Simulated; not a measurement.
# C₂H₂F₆GeO₂: a spread of methods and bases, part 2 of 2

Gaussian basis; the settings change from run to run. Earlier steps stand in the parts before.

### Step 9. r2SCANh/def2-TZVPP

in.yaml

```yaml
crystal:
  periodic: [false, false, false]
  atoms:
    - {symbol: F, position_ang: [0.970221, 2.054412, -2.445473]}
    - {symbol: C, position_ang: [0.071229, 1.502488, -1.644906]}
    - {symbol: F, position_ang: [-1.146326, 1.727329, -2.175883]}
    - {symbol: F, position_ang: [0.099507, 2.155566, -0.474663]}
    - {symbol: O, position_ang: [0.321353, 0.203925, -1.512887]}
    - {symbol: Ge, position_ang: [-0.666090, -0.884017, -0.480470]}
    - {symbol: O, position_ang: [0.470883, -1.492284, 0.764702]}
    - {symbol: C, position_ang: [0.622887, -0.925113, 1.958930]}
    - {symbol: F, position_ang: [1.618316, -1.509324, 2.608711]}
    - {symbol: F, position_ang: [-0.483724, -1.039524, 2.713435]}
    - {symbol: F, position_ang: [0.892517, 0.385241, 1.873118]}
    - {symbol: H, position_ang: [-0.944313, -2.109489, -1.332354]}
    - {symbol: H, position_ang: [-1.806159, -0.103908, 0.162641]}
basis:
  gaussian: {orbitals: def2-TZVPP}
hamiltonian: {xc: {name: r2SCANh}}
output: {forces: true}
```

Command:

```console
$ dft run in.yaml --threads 4 --pin off --events-out ev --progress --plain --max-ram 66560MiB --backend cuda --devices 0, --max-vram 37GiB
```

Output:

```text
Functional definition: r2SCANh
  name "r2SCANh"
  cite "Bursch, Neugebauer, Ehlert & Grimme, J. Chem. Phys. 156, 134105 (2022) doi:10.1063/5.0086040"
  cite "Furness, Kaplan, Ning, Perdew & Sun, J. Phys. Chem. Lett. 11, 8208 (2020) doi:10.1021/acs.jpclett.0c02405"
  cite "Furness, Kaplan, Ning, Perdew & Sun, J. Phys. Chem. Lett. 11, 9248 (2020) doi:10.1021/acs.jpclett.0c03077"
  parent r2scan
  parameter a = 0.1
  parameter k0 = 0.174
  parameter k1 = 0.065
  parameter a1 = 4.9479
  exchange = (1 - a)*r2scan_x(k0 = k0, k1 = k1, a1 = a1) + a*exact_x
  correlation = r2scan_c
2093 factors; their error is unknown
mean field evaluation 1: about -79011.5325 eV, gradient 8.5e1 eV
mean field evaluation 2: about -78996.7765 eV, gradient 1.3e2 eV
mean field evaluation 4: about -79020.8378 eV, gradient 5.9e0 eV
mean field evaluation 8: about -79020.8898 eV, gradient 6.7e-2 eV
mean field evaluation 16: about -79021.0076 eV, gradient 4.0e-4 eV
mean field -79021.00759841 eV, -2903.9684668787 hartree, gradient 1.9e-5 eV, S^2 0.000000; 0 other end points of the search recorded, 0 dependent functions left out
the calculation of the forces begins
reference -79021.00760717 eV, -2903.9684672008 hartree; 58, 58 occupied and 328, 328 virtual orbitals, 2093 factors
Total energy: -79021.00760717 eV, -2903.9684672008 hartree
Atom 0 at     0.970221     2.054412    -2.445473 Å, force     0.044463     0.036545    -0.042144 eV/Å
Atom 1 at     0.071229     1.502488    -1.644906 Å, force     0.014212    -0.064208     0.001369 eV/Å
Atom 2 at    -1.146326     1.727329    -2.175883 Å, force    -0.087843     0.018165    -0.036860 eV/Å
Atom 3 at     0.099507     2.155566    -0.474663 Å, force     0.000102     0.047289     0.090794 eV/Å
Atom 4 at     0.321353     0.203925    -1.512887 Å, force    -0.008169    -0.116536     0.048201 eV/Å
Atom 5 at    -0.666090    -0.884017    -0.480470 Å, force     0.000117     0.008722     0.006390 eV/Å
Atom 6 at     0.470883    -1.492284     0.764702 Å, force    -0.043180    -0.016101    -0.118353 eV/Å
Atom 7 at     0.622887    -0.925113     1.958930 Å, force    -0.008900    -0.037126    -0.057778 eV/Å
Atom 8 at     1.618316    -1.509324     2.608711 Å, force     0.053663    -0.028079     0.041726 eV/Å
Atom 9 at    -0.483724    -1.039524     2.713435 Å, force    -0.076948    -0.005553     0.055885 eV/Å
Atom 10 at     0.892517     0.385241     1.873118 Å, force     0.013476     0.105692    -0.017795 eV/Å
Atom 11 at    -0.944313    -2.109489    -1.332354 Å, force     0.025138     0.087777     0.061212 eV/Å
Atom 12 at    -1.806159    -0.103908     0.162641 Å, force     0.073871    -0.036587    -0.032647 eV/Å
Dipole moment:    -0.487635    -0.378688    -0.194961 e Å
```

Wall time 4.7 s (1 × H100 (card shared with other runs) with 4 threads of AMD EPYC 7R13, shared host); peak host memory 1 GiB.

Largest force 0.127 eV/Å, dipole 3.11 D.

### Step 10. BHLYP/def2-SVP

Options: high accuracy.

Edit in.yaml of step 9 so:

```diff
@@ -17,4 +17,4 @@
 basis:
-  gaussian: {orbitals: def2-TZVPP}
-hamiltonian: {xc: {name: r2SCANh}}
-output: {forces: true}
+  gaussian: {orbitals: def2-SVP}
+hamiltonian: {xc: {name: BHLYP}}
+accuracy: high
```

Command:

```console
$ dft run in.yaml --threads 4 --pin off --events-out ev --progress --plain --max-ram 66560MiB --backend cpu
```

Output:

```text
Functional definition: BHLYP
  name "BHLYP"
  cite "Becke, J. Chem. Phys. 98, 1372 (1993) doi:10.1063/1.464304"
  cite "Becke, Phys. Rev. A 38, 3098 (1988) doi:10.1103/PhysRevA.38.3098"
  cite "Lee, Yang & Parr, Phys. Rev. B 37, 785 (1988) doi:10.1103/PhysRevB.37.785"
  parameter a = 0.5
  exchange = (1 - a)*b88_x + a*exact_x
  correlation = lyp_c
4077 factors; integrals over basis functions are off by at most 8.9e-9 eV
mean field evaluation 1: about -78978.2625 eV, gradient 7.5e1 eV
mean field evaluation 2: about -78977.3545 eV, gradient 8.1e1 eV
mean field evaluation 4: about -78987.0725 eV, gradient 2.7e0 eV
mean field evaluation 8: about -78987.9575 eV, gradient 5.9e-1 eV
mean field evaluation 16: about -78987.9592 eV, gradient 2.3e-4 eV
mean field -78987.95921214 eV, -2902.7539610845 hartree, gradient 2.7e-8 eV, S^2 0.000000; 0 other end points of the search recorded, 0 dependent functions left out
reference -78987.95923990 eV, -2902.7539621044 hartree; 58, 58 occupied and 124, 124 virtual orbitals, 4077 factors
Total energy: -78987.95923990 eV, -2902.7539621044 hartree
```

Run time: 10 s. Hardware: 4 threads of AMD EPYC 7R13, shared host; peak memory 1.3 GiB.

### Step 11. The runs in one table

```csv
level,charge,multiplicity,geometry,functions,energy (eV),time
rPW86-PBE/6-31G*,0,1,relaxed,189,-79072.900,5.5 s
revPBE0/x2c-TZVPPall,0,1,relaxed,386,-79628.960,6 s
wB97X-V/def2-SVP,1,2,relaxed,182,-78972.681,40 s
LC-wPBE/x2c-TZVPPall,0,1,relaxed,386,-79624.627,16 s
RPBE/cc-pVTZ,1,2,relaxed,371,-79014.777,23 s
wPBEh/def2-mTZVPP,1,2,relaxed,276,-78991.773,35 s
PBEsol/def2-mTZVPP,0,1,relaxed,276,-78891.519,3.9 s
r2SCANh/def2-TZVPP,0,1,relaxed,386,-79021.008,4.7 s
BHLYP/def2-SVP,0,1,relaxed,182,-78987.959,10 s
```

### Step 12. Results

The summary covers parts 1 to 2.

| quantity | value |
| --- | --- |
| runs | 9 |
| quickest | PBEsol/def2-mTZVPP, 3.9 s |
| slowest | wB97X-V/def2-SVP, 40 s |
| spread of total energies, same state and geometry | 737.4 eV |
| dipole, same state and geometry | 2.69 to 3.14 D |

Run time spans a factor of 10, from PBEsol/def2-mTZVPP to wB97X-V/def2-SVP. The jobs differ in tasks and options as well as level. The totals spread over 737 eV; they can't be compared across methods or bases. Some of these runs are scalar-relativistic and others not, which shifts the totals of all-electron atoms past neon by several eV an atom and more; core potentials, where a basis has them, take the core out of the total altogether. At the PBE0-D4/def2-TZVP geometry and in the same state, the sound runs without point charges leave forces up to 1.53 eV/Å (rPW86-PBE/6-31G*). At that geometry and state the dipole changes by 17 % between the lowest and highest value.
